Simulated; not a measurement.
# ScAl4As: a trial structure relaxed, part 3 of 4

The task: take a trial cell of ScAl4As to zero force and stress.

DFT PBE, scalar-relativistic, plane waves, PAW. Earlier steps stand in the parts before.

## Step 6: Final relaxation

The end of the coarse run is made exact in the group found at a tolerance of 0.06 Å and reduced to its primitive cell.

The input, input.yaml:

```yaml
crystal:
  lattice:
    - [4.632793246, 0.0, 0.0]
    - [-2.316396623, 4.0121166415, 0.0]
    - [0.0, 0.0, 5.8227850718]
  atoms:
    - { symbol: Sc, position: [0.0, 0.0, 0.0] }
    - { symbol: Al, position: [0.3333333333, 0.6666666667, 0.7376859894] }
    - { symbol: Al, position: [0.3333333333, 0.6666666667, 0.2623140106] }
    - { symbol: Al, position: [0.6666666667, 0.3333333333, 0.7376859894] }
    - { symbol: Al, position: [0.6666666667, 0.3333333333, 0.2623140106] }
    - { symbol: As, position: [0.0, 0.0, 0.5] }
basis:
  ecutwfc: 420
kpoints:
  mp_grid: { grid: [12, 12, 6] }
hamiltonian:
  xc: pbe
scf:
  occupations: { method: gaussian, width: 0.1 }
output:
  forces: true
  stress: true
  eigenvalues: true
  write_density: true
  write_potential: true
  elf: true
  volumetric_format: npy
relax:
  adjacent_minimum: "off"
  f_tol: 0.01
  max_steps: 80
  cell: { stress_tol: 0.05 }
```

Launch:

```
dft run input.yaml --threads 1 --pin off --max-ram 2560MiB --backend cpu --events-out ev --progress --plain --runs-dir out
```

Standard output:

```text
Warning: RAYON_NUM_THREADS=1 ignored (pool sized by the plan → 1); use --threads N
Engine: dft, x86_64-unknown-linux-gnu
Pseudopotentials: kind: paw
Pseudopotential: Sc, paw, valence charge 11, recommended cutoff 420 eV (normal), Sc.paw
Pseudopotential: Al, paw, valence charge 3, recommended cutoff 420 eV (normal), Al.paw
Pseudopotential: As, paw, valence charge 15, recommended cutoff 420 eV (normal), As.paw
Functional definition: PBE
  parameter kappa = 0.804
  parameter beta = 0.06672455060314922
  exchange = pbe_x(kappa = kappa, mu = beta*pi^2/3)
  correlation = pbe_c(beta = beta)
Crystal: 6 atoms, lattice volume = 108.230 Å³
Basis set: ecut = 420 eV, 2149 PW (Γ), exchange–correlation on 64×64×80 points (8 copies of the dense FFT grid, shifted against one another)
Bands: 25, of which v1, the nominal top of the filled ones, is band 19 counted from 1 (18 counted from 0)
Symmetry: 24 space group operations
Space group: P6/mmm (ITA 191), of the structure as read, at distance tolerance 4.8e-5 Å
k-points: 76 of 864
Non-local potential: Sc, projectors of the file, l = 0: 3, l = 1: 2, l = 2: 3, l = 3: 1
Non-local potential: Al, projectors of the file, l = 0: 2, l = 1: 2, l = 2: 1
Non-local potential: As, projectors of the file, l = 0: 2, l = 1: 2, l = 2: 3, l = 3: 1
PAW form: soft (Blöchl's): semilocal exchange-correlation on the pseudo side does not see the compensation charge
PAW one-centre angular grid: Sc, 590 points (default); XC on 64 Gauss nodes
PAW one-centre angular grid: Al, 110 points (default); XC on 64 Gauss nodes
PAW one-centre angular grid: As, 590 points (default); XC on 64 Gauss nodes
Initial density: superposition of atomic densities (neutral atoms: chi_scale 0, normalization atom), corrected by the library's trained network
Initial wavefunctions: pseudopotential atomic-orbital guess
Functional: x = pbe(κ = 0.804, μ = 0.2195149727645171), c = pbe(β = 0.06672455060314922)
SCF iter   1: F=—  HF=-9142.711293 eV  |F-HF|=—  |Δ(HF+E_count)|=         —  Δρ=4.17e-3  dr2=8.57e-2  ethr=1.77e-3  ⟨swp⟩=6.0  Hψ=9108  notcnv=0
preconditioner: auto → Kerker (q_TF=auto, 2.292 Å⁻¹)  [metal: Δε(μ)=0.003 eV  Ē_g=6.088 eV  σ=0.100 eV  W_gap=0.02  n_scr=22 (ndim 8)  ℏωp=16.0 eV  f_vac=0.000  D(μ)=2.14/eV (n_scr^D=8)]
SCF iter   2: F=—  HF=-9142.700063 eV  |F-HF|=—  |Δ(HF+E_count)|=   1.12e-2  Δρ=2.39e-3  dr2=2.44e-2  ethr=2.26e-4  ⟨swp⟩=1.0  Hψ=2508  notcnv=0
SCF iter   3: F=—  HF=-9142.695158 eV  |F-HF|=—  |Δ(HF+E_count)|=   4.91e-3  Δρ=9.75e-4  dr2=3.54e-3  ethr=6.43e-5  ⟨swp⟩=2.9  Hψ=3174  notcnv=0  defer=1
SCF iter   4: F=—  HF=-9142.694305 eV  |F-HF|=—  |Δ(HF+E_count)|=   8.53e-4  Δρ=2.50e-4  dr2=6.83e-5  ethr=9.33e-6  ⟨swp⟩=2.0  Hψ=3197  notcnv=0  defer=1
SCF iter   5: F=—  HF=-9142.694266 eV  |F-HF|=—  |Δ(HF+E_count)|=   3.92e-5  Δρ=6.58e-5  dr2=7.18e-6  ethr=1.80e-7  ⟨swp⟩=2.1  Hψ=2320  notcnv=0  defer=1
SCF iter   6: F=—  HF=-9142.694266 eV  |F-HF|=—  |Δ(HF+E_count)|=   2.04e-7  Δρ=1.71e-5  dr2=3.16e-7  ethr=1.89e-8  ⟨swp⟩=2.0  Hψ=2276  notcnv=0  defer=1
SCF iter   7: F=-9142.694266 eV  HF=-9142.694266 eV  |F-HF|=4.19e-8  |Δ(HF+E_count)|=   1.23e-9  Δρ=3.68e-6  dr2=2.40e-8  ethr=2.63e-10  ⟨swp⟩=11.0  Hψ=12951  notcnv=0
SCF 1 converged in 7 iterations: F = -9142.694266 eV  dr2 = 2.40e-8
relax step   1: F+E_penalty+E_count = -9142.69426572 eV  Δ(F+E_penalty+E_count) = +0.000e0 eV  max|allowed force component| = 7.699e-2 eV/Å  Δτ_max = 0.0000 Å  P = +0.305 GPa  Ω = 108.230 Å³  (7 SCF iters, dr2 threshold 1.00e-7 eV, accepted)
Crystal: 6 atoms, lattice volume = 108.414 Å³
Initial density: handed on by an earlier stage of this run
Initial wavefunctions: those handed on with the density
iter 1 solved again at ethr=2.04e-5 eV; its pass at ethr=3.10e-3 eV (dr2=7.76e-3 eV) is discarded
SCF iter   1: F=—  HF=-9142.712276 eV  |F-HF|=—  |Δ(HF+E_count)|=         —  Δρ=2.14e-3  dr2=8.06e-3  ethr=2.04e-5  ⟨swp⟩=1.0  Hψ=10453  notcnv=0
preconditioner: auto → Kerker (q_TF=auto, 2.291 Å⁻¹)  [metal: Δε(μ)=0.008 eV  Ē_g=6.047 eV  σ=0.100 eV  W_gap=0.05  n_scr=22 (ndim 8)  ℏωp=15.9 eV  f_vac=0.000  D(μ)=2.44/eV (n_scr^D=20)]
SCF iter   2: F=—  HF=-9142.710713 eV  |F-HF|=—  |Δ(HF+E_count)|=   1.56e-3  Δρ=1.30e-3  dr2=3.20e-3  ethr=2.04e-5  ⟨swp⟩=1.0  Hψ=1903  notcnv=0
SCF iter   3: F=—  HF=-9142.709844 eV  |F-HF|=—  |Δ(HF+E_count)|=   8.69e-4  Δρ=3.85e-4  dr2=2.52e-4  ethr=8.42e-6  ⟨swp⟩=2.1  Hψ=2400  notcnv=0
SCF iter   4: F=—  HF=-9142.709724 eV  |F-HF|=—  |Δ(HF+E_count)|=   1.20e-4  Δρ=8.31e-5  dr2=5.72e-6  ethr=6.64e-7  ⟨swp⟩=2.0  Hψ=3257  notcnv=0
SCF iter   5: F=—  HF=-9142.709724 eV  |F-HF|=—  |Δ(HF+E_count)|=   4.92e-8  Δρ=2.49e-5  dr2=6.00e-7  ethr=1.58e-9  ⟨swp⟩=10.3  Hψ=14745  notcnv=0
SCF iter   6: F=-9142.709724 eV  HF=-9142.709724 eV  |F-HF|=3.51e-8  |Δ(HF+E_count)|=   5.45e-8  Δρ=7.84e-6  dr2=6.76e-8  ethr=1.58e-9  ⟨swp⟩=8.4  Hψ=12469  notcnv=0
SCF 2 converged in 6 iterations: F = -9142.709724 eV  dr2 = 6.76e-8
relax step   2: F+E_penalty+E_count = -9142.70972381 eV  Δ(F+E_penalty+E_count) = -1.546e-2 eV  max|allowed force component| = 6.339e-2 eV/Å  Δτ_max = 0.0044 Å  P = +0.091 GPa  Ω = 108.414 Å³  energy of the carried Pulay correction = -5.321e-5 eV  (6 SCF iters, dr2 threshold 6.00e-7 eV, accepted)
Crystal: 6 atoms, lattice volume = 108.477 Å³
iter 1 solved again at ethr=3.41e-6 eV; its pass at ethr=3.10e-3 eV (dr2=1.29e-3 eV) is discarded
SCF iter   1: F=—  HF=-9142.711073 eV  |F-HF|=—  |Δ(HF+E_count)|=         —  Δρ=5.37e-4  dr2=1.34e-3  ethr=3.41e-6  ⟨swp⟩=1.4  Hψ=8392  notcnv=0
preconditioner: auto → Kerker (q_TF=auto, 2.291 Å⁻¹)  [metal: Δε(μ)=0.008 eV  Ē_g=6.039 eV  σ=0.100 eV  W_gap=0.04  n_scr=22 (ndim 8)  ℏωp=15.9 eV  f_vac=0.000  D(μ)=2.52/eV (n_scr^D=20)]
SCF iter   2: F=—  HF=-9142.710893 eV  |F-HF|=—  |Δ(HF+E_count)|=   1.80e-4  Δρ=3.07e-4  dr2=3.85e-4  ethr=3.41e-6  ⟨swp⟩=1.4  Hψ=1952  notcnv=0
SCF iter   3: F=—  HF=-9142.710758 eV  |F-HF|=—  |Δ(HF+E_count)|=   1.35e-4  Δρ=1.40e-4  dr2=7.60e-5  ethr=1.01e-6  ⟨swp⟩=2.1  Hψ=2415  notcnv=0
SCF iter   4: F=—  HF=-9142.710745 eV  |F-HF|=—  |Δ(HF+E_count)|=   1.23e-5  Δρ=2.54e-5  dr2=8.24e-7  ethr=2.00e-7  ⟨swp⟩=2.0  Hψ=2370  notcnv=0
SCF iter   5: F=-9142.710745 eV  HF=-9142.710745 eV  |F-HF|=4.49e-7  |Δ(HF+E_count)|=   1.81e-8  Δρ=1.11e-5  dr2=2.22e-7  ethr=1.31e-9  ⟨swp⟩=9.7  Hψ=14033  notcnv=0
SCF 3 converged in 5 iterations: F = -9142.710745 eV  dr2 = 2.22e-7
  Residual-converged pass: ⟨swp⟩=1.0  Hψ=2204  notcnv=0  max |occ|·‖R‖ = 7.0e-9 eV (tolerance 1.0e-8 eV)  dr2=2.22e-7  dr2_onsite=4.21e-7  max |Δocc| = 1.2e-10
relax step   3: F+E_penalty+E_count = -9142.71074495 eV  Δ(F+E_penalty+E_count) = -1.021e-3 eV  max|allowed force component| = 1.025e-2 eV/Å  Δτ_max = 0.0076 Å  P = +0.017 GPa  Ω = 108.477 Å³  energy of the carried Pulay correction = -7.130e-5 eV  (5 SCF iters, dr2 threshold 4.97e-7 eV, accepted)
Crystal: 6 atoms, lattice volume = 108.532 Å³
iter 1 solved again at ethr=2.36e-7 eV; its pass at ethr=3.10e-3 eV (dr2=8.95e-5 eV) is discarded
SCF iter   1: F=—  HF=-9142.710828 eV  |F-HF|=—  |Δ(HF+E_count)|=         —  Δρ=1.36e-4  dr2=9.06e-5  ethr=2.36e-7  ⟨swp⟩=1.1  Hψ=8279  notcnv=0
preconditioner: auto → Kerker (q_TF=auto, 2.290 Å⁻¹)  [metal: Δε(μ)=0.012 eV  Ē_g=6.043 eV  σ=0.100 eV  W_gap=0.07  n_scr=22 (ndim 8)  ℏωp=15.9 eV  f_vac=0.000  D(μ)=2.47/eV (n_scr^D=20)]
SCF iter   2: F=—  HF=-9142.710765 eV  |F-HF|=—  |Δ(HF+E_count)|=   6.26e-5  Δρ=5.79e-5  dr2=1.48e-5  ethr=2.36e-7  ⟨swp⟩=1.9  Hψ=2076  notcnv=0
SCF iter   3: F=—  HF=-9142.710760 eV  |F-HF|=—  |Δ(HF+E_count)|=   4.87e-6  Δρ=2.70e-5  dr2=4.36e-6  ethr=3.91e-8  ⟨swp⟩=1.2  Hψ=1993  notcnv=0
SCF iter   4: F=—  HF=-9142.710759 eV  |F-HF|=—  |Δ(HF+E_count)|=   1.45e-6  Δρ=5.99e-6  dr2=4.07e-8  ethr=1.15e-8  ⟨swp⟩=2.0  Hψ=2517  notcnv=0
SCF iter   5: F=—  HF=-9142.710759 eV  |F-HF|=—  |Δ(HF+E_count)|=   2.44e-8  Δρ=3.31e-6  dr2=1.19e-8  ethr=1.73e-11  ⟨swp⟩=7.3  Hψ=10829  notcnv=0
SCF iter   6: F=-9142.710759 eV  HF=-9142.710759 eV  |F-HF|=2.55e-9  |Δ(HF+E_count)|=   2.08e-9  Δρ=1.57e-6  dr2=3.06e-9  ethr=1.73e-11  ⟨swp⟩=6.1  Hψ=8776  notcnv=0
SCF 4 converged in 6 iterations: F = -9142.710759 eV  dr2 = 3.06e-9
relax step   4: F+E_penalty+E_count = -9142.71075860 eV  Δ(F+E_penalty+E_count) = -1.365e-5 eV  max|allowed force component| = 2.952e-4 eV/Å  Δτ_max = 0.0015 Å  P = -0.016 GPa  Ω = 108.532 Å³  energy of the carried Pulay correction = -8.721e-5 eV  (6 SCF iters, dr2 threshold 6.57e-9 eV, accepted)
Initial wavefunctions: pseudopotential atomic-orbital guess (no wavefunctions were taken with the density)
iter 1 solved again at ethr=1.74e-7 eV; its pass at ethr=3.10e-3 eV (dr2=6.62e-5 eV) is discarded
SCF iter   1: F=—  HF=-9142.710960 eV  |F-HF|=—  |Δ(HF+E_count)|=         —  Δρ=1.91e-5  dr2=4.61e-8  ethr=1.74e-7  ⟨swp⟩=2.8  Hψ=13426  notcnv=0
preconditioner: auto → Kerker (q_TF=auto, 2.290 Å⁻¹)  [metal: Δε(μ)=0.012 eV  Ē_g=6.042 eV  σ=0.100 eV  W_gap=0.07  n_scr=22 (ndim 8)  ℏωp=15.9 eV  f_vac=0.000  D(μ)=2.48/eV (n_scr^D=20)]
SCF iter   2: F=—  HF=-9142.710907 eV  |F-HF|=—  |Δ(HF+E_count)|=   5.29e-5  Δρ=1.03e-5  dr2=1.30e-8  ethr=1.21e-10  ⟨swp⟩=2.2  Hψ=3394  notcnv=0
SCF iter   3: F=—  HF=-9142.710907 eV  |F-HF|=—  |Δ(HF+E_count)|=   1.18e-7  Δρ=2.11e-6  dr2=8.54e-10  ethr=3.42e-11  ⟨swp⟩=2.0  Hψ=2772  notcnv=0
SCF iter   4: F=-9142.710907 eV  HF=-9142.710907 eV  |F-HF|=2.00e-11  |Δ(HF+E_count)|=   4.94e-9  Δρ=2.07e-7  dr2=5.83e-11  ethr=1.00e-12  ⟨swp⟩=4.4  Hψ=8644  notcnv=0
SCF 5 converged in 4 iterations: F = -9142.710907 eV  dr2 = 5.83e-11
relax step   5: F+E_penalty+E_count = -9142.71090732 eV  Δ(F+E_penalty+E_count) = -1.487e-4 eV  max|allowed force component| = 3.552e-4 eV/Å  Δτ_max = 0.0000 Å  P = -0.015 GPa  Ω = 108.532 Å³  stress off target by 1.93e-2 GPa  SCF on the basis re-selected at this cell (its energy is not comparable with the rows above)  (4 SCF iters)
basis re-selected at this cell: Δ(F+E_penalty+E_count) = -1.487e-4 eV, ΔP = +0.001 GPa vs the last step (what re-selecting the basis moved, of the pressure what is left beyond the Pulay correction that the steps carried, after the strain that the cell walked since its last selection, with what the two solves' SCF thresholds leave and, on support functions, any second-order correction that the steps lacked; it is no measure of the basis error at this ecutwfc). This SCF's stress stands 1.93e-2 GPa from its target on what of the cell is left free (relax.cell.stress_tol is 5.00e-2 GPa) and its largest allowed force component is 3.55e-4 eV/Å (relax.f_tol is 1.00e-2 eV/Å): within both
SCF converged after 4 iterations
Free energy (F): -9142.710907 eV
Harris-Foulkes:  -9142.710907 eV  (|F-HF|=2.00e-11)
Internal energy: -9142.698531 eV  (E = F + TS)
E sigma→0 (E₀):  -9142.704719 eV
Entropy (-TS):   -0.012376 eV (-2.063 meV/atom)
Fermi energy:    9.255641 eV
--- Per-component energies (eV) ---
  E_band       = -370.771642
  E_kinetic    = 453.731605
  E_local      = -3184.526717  (includes V_loc(G=0)·N_el)
  E_nonlocal   = -545.056282
  E_hartree    = 1563.988365
  E_xc         = -342.559414
  E_vxc        = -324.309768  (∫ρ·V_xc dr)
  E_paw        = -4660.004622  (= ΣΔE_a)
  E_vpaw       = 101.412971  (= ΣTr[D̂ρ^β])
  E_aug_tail   = 0.000010  (compensation charges beyond the density's cutoff)
  E_ewald      = -2428.271475
  E_smearing   = -0.012376  (= −TS)
  E_closure    = 0.000000  (closes the sum)
  Σ components = -9142.710907   (vs F -9142.710907, Δ=0.00e0)
--- Forces (eV/Å), atoms counted from 1 ---
  atom   1  Sc     0.00000000     0.00000000     0.00000000
  atom   2  Al    -0.00000000    -0.00000000    -0.00035517
  atom   3  Al     0.00000000     0.00000000     0.00035517
  atom   4  Al    -0.00000000    -0.00000000    -0.00035517
  atom   5  Al     0.00000000     0.00000000     0.00035517
  atom   6  As     0.00000000    -0.00000000     0.00000000
  max |Σ_I F_I| component: 4.63e-18 eV/Å
--- Stress (GPa, compression-positive) ---
       -0.012769       0.000000       0.000000
        0.000000      -0.012769      -0.000000
        0.000000      -0.000000      -0.019338
  P = ⅓ Tr σ = -0.0150 GPa (-0.150 kbar)
--- Band table (eV; the first three rows and the last of 76) ---
  k-point 0: bands = ["-40.5068", "-26.9421", "-26.9421", "-26.8953", "-26.8953", "-26.8868", "-19.1769", "-19.1769", "-19.1407", "-3.2651", "2.0437", "2.7842", "6.1219", "6.1293", "6.1293", "6.7799", "6.7799", "7.8313", "9.1637", "9.1637", "9.8322", "10.4439", "10.4439", "10.7480", "10.7480"]
  k-point 1: bands = ["-40.5068", "-26.9421", "-26.9421", "-26.8953", "-26.8953", "-26.8870", "-19.1769", "-19.1769", "-19.1407", "-3.2113", "1.5122", "3.2900", "6.0798", "6.0798", "6.3026", "6.8855", "6.8855", "7.9479", "9.0907", "9.3702", "9.3702", "9.5175", "9.5175", "10.5785", "11.6931"]
  k-point 2: bands = ["-40.5068", "-26.9421", "-26.9421", "-26.8953", "-26.8953", "-26.8874", "-19.1768", "-19.1768", "-19.1407", "-3.0941", "0.9030", "3.9086", "5.9894", "5.9894", "6.3695", "7.1907", "7.1907", "8.2868", "8.6100", "8.6100", "8.8516", "9.7263", "9.9142", "9.9142", "11.6889"]
  k-point 75: bands = ["-40.5064", "-26.9420", "-26.9420", "-26.8954", "-26.8954", "-26.8875", "-19.1827", "-19.1827", "-19.1391", "-2.1118", "2.0128", "2.0128", "3.3827", "3.3827", "4.0091", "8.4769", "8.8817", "9.4167", "9.4167", "9.7362", "9.7362", "9.9367", "9.9367", "12.1382", "12.1382"]
--- Relaxed structure (4 steps of the walk, 4 accepted, 1 SCFs on fresh bases) ---
  F+E_penalty+E_count = -9142.71090732 eV   max|allowed force component| = 3.552e-4 eV/Å   (the final SCF, on the basis selected at the relaxed cell)
  cell:  # Å, volume = 108.5323 Å³
    - [4.675423575147507, 0.0, 0.0]
    - [-2.3377117875737534, 4.049035589530404, 0.0]
    - [0.0, 0.0, 5.7330588277629415]
  atoms:
    - { symbol: Sc, position: [2.370553168641276e-34, 2.376807301353027e-34, -2.4826657326722505e-20] }
    - { symbol: Al, position: [0.33333333333333337, 0.6666666666666667, 0.7379739882167964] }
    - { symbol: Al, position: [0.33333333333333337, 0.6666666666666667, 0.2620260117832035] }
    - { symbol: Al, position: [0.6666666666666667, 0.33333333333333337, 0.7379739882167964] }
    - { symbol: Al, position: [0.6666666666666667, 0.33333333333333337, 0.2620260117832035] }
    - { symbol: As, position: [3.03109990638763e-34, 2.5368167690457973e-34, 0.5] }
```

Wall time 2.2 min (1 thread of Intel Xeon at 2.50GHz (Skylake/Cascade Lake), shared host); peak memory 0.53 GiB.

The steps of the relaxation:

| step | E - E(step 1) (eV/cell) | largest force component (eV/Å) | pressure (GPa) | volume (Å³) |
| --- | --- | --- | --- | --- |
| 1 | 0.0000 | 0.0770 | 0.30 | 108.23 |
| 2 | -0.0155 | 0.0634 | 0.09 | 108.41 |
| 3 | -0.0165 | 0.0103 | 0.02 | 108.48 |
| 4 | -0.0165 | 0.0003 | -0.02 | 108.53 |
| 5 | -0.0166 | 0.0004 | -0.01 | 108.53 |

Step 1 is the start. Step 5 repeats the geometry before it on a plane-wave basis chosen anew for that cell, so its energy need not be comparable with the rows above.

|  | before | after | change |
| --- | --- | --- | --- |
| a (Å) | 4.633 | 4.675 | +0.9 % |
| b (Å) | 4.633 | 4.675 | +0.9 % |
| c (Å) | 5.823 | 5.733 | -1.5 % |
| volume (Å³/atom) | 18.04 | 18.09 | +0.3 % |
| shortest distance (Å) | 2.675 | 2.699 | +0.9 % |
| space group (0.01 Å) | P6/mmm | P6/mmm | same |

The run keeps the 24 symmetry operations of the start, so it could not have lowered the symmetry.

Density in a lattice plane of the grid's cell (edges 4.68 and 5.73 Å, at 0.000 of the third edge), which holds Sc and As.

Values in e/Å³, 12 rows by 10 columns:
```
 4.82  2.42  0.31  0.13  0.14  0.15  0.14  0.13  0.31  2.42
 0.50  0.29  0.15  0.15  0.19  0.21  0.19  0.15  0.15  0.29
 0.21  0.19  0.15  0.16  0.21  0.24  0.21  0.16  0.15  0.19
 0.59  0.43  0.23  0.17  0.18  0.20  0.18  0.17  0.23  0.43
 7.31  2.24  0.41  0.17  0.14  0.14  0.14  0.17  0.41  2.24
31.55  7.85  0.57  0.18  0.12  0.12  0.12  0.18  0.57  7.85
 7.31  2.24  0.41  0.17  0.14  0.14  0.14  0.17  0.41  2.24
 0.59  0.43  0.23  0.17  0.18  0.20  0.18  0.17  0.23  0.43
 0.21  0.19  0.15  0.16  0.21  0.24  0.21  0.16  0.15  0.19
 0.50  0.29  0.15  0.15  0.19  0.21  0.19  0.15  0.15  0.29
 4.82  2.42  0.31  0.13  0.14  0.15  0.14  0.13  0.31  2.42
 7.42  4.93  0.55  0.11  0.11  0.12  0.11  0.11  0.55  4.93
```
Columns run along the first of these edges and rows up along the second, over one cell in 10 and 12 even steps from the bottom left corner. Atoms in the plane (fractional): Sc at (0.00, 1.00), As at (0.00, 0.50).

ELF in the same plane.

Values, 12 rows by 10 columns:
```
0.64 0.69 0.16 0.23 0.51 0.57 0.51 0.23 0.16 0.69
0.22 0.13 0.14 0.47 0.71 0.77 0.71 0.47 0.14 0.13
0.32 0.31 0.32 0.48 0.70 0.78 0.70 0.48 0.32 0.31
0.70 0.65 0.49 0.37 0.50 0.59 0.50 0.37 0.49 0.65
0.41 0.58 0.57 0.33 0.29 0.33 0.29 0.33 0.57 0.58
0.38 0.37 0.58 0.34 0.22 0.24 0.22 0.34 0.58 0.37
0.41 0.58 0.57 0.33 0.29 0.33 0.29 0.33 0.57 0.58
0.70 0.65 0.49 0.37 0.50 0.59 0.50 0.37 0.49 0.65
0.32 0.31 0.32 0.48 0.70 0.78 0.70 0.48 0.32 0.31
0.22 0.13 0.14 0.47 0.71 0.77 0.71 0.47 0.14 0.13
0.64 0.69 0.16 0.23 0.51 0.57 0.51 0.23 0.16 0.69
0.00 0.64 0.30 0.12 0.33 0.39 0.33 0.12 0.30 0.64
```
Columns run along the first of these edges and rows up along the second, over one cell in 10 and 12 even steps from the bottom left corner. Atoms in the plane (fractional): Sc at (0.00, 1.00), As at (0.00, 0.50).

Both are smooth fields of the valence electrons: close to the nuclei they are not physical.

Outside the cores ELF peaks at 0.85 on the Al–Al line, 1.3 Å from Al; 0.71 in the shell around As, 0.9 Å from As.

(Continued in part 4 of 4.)
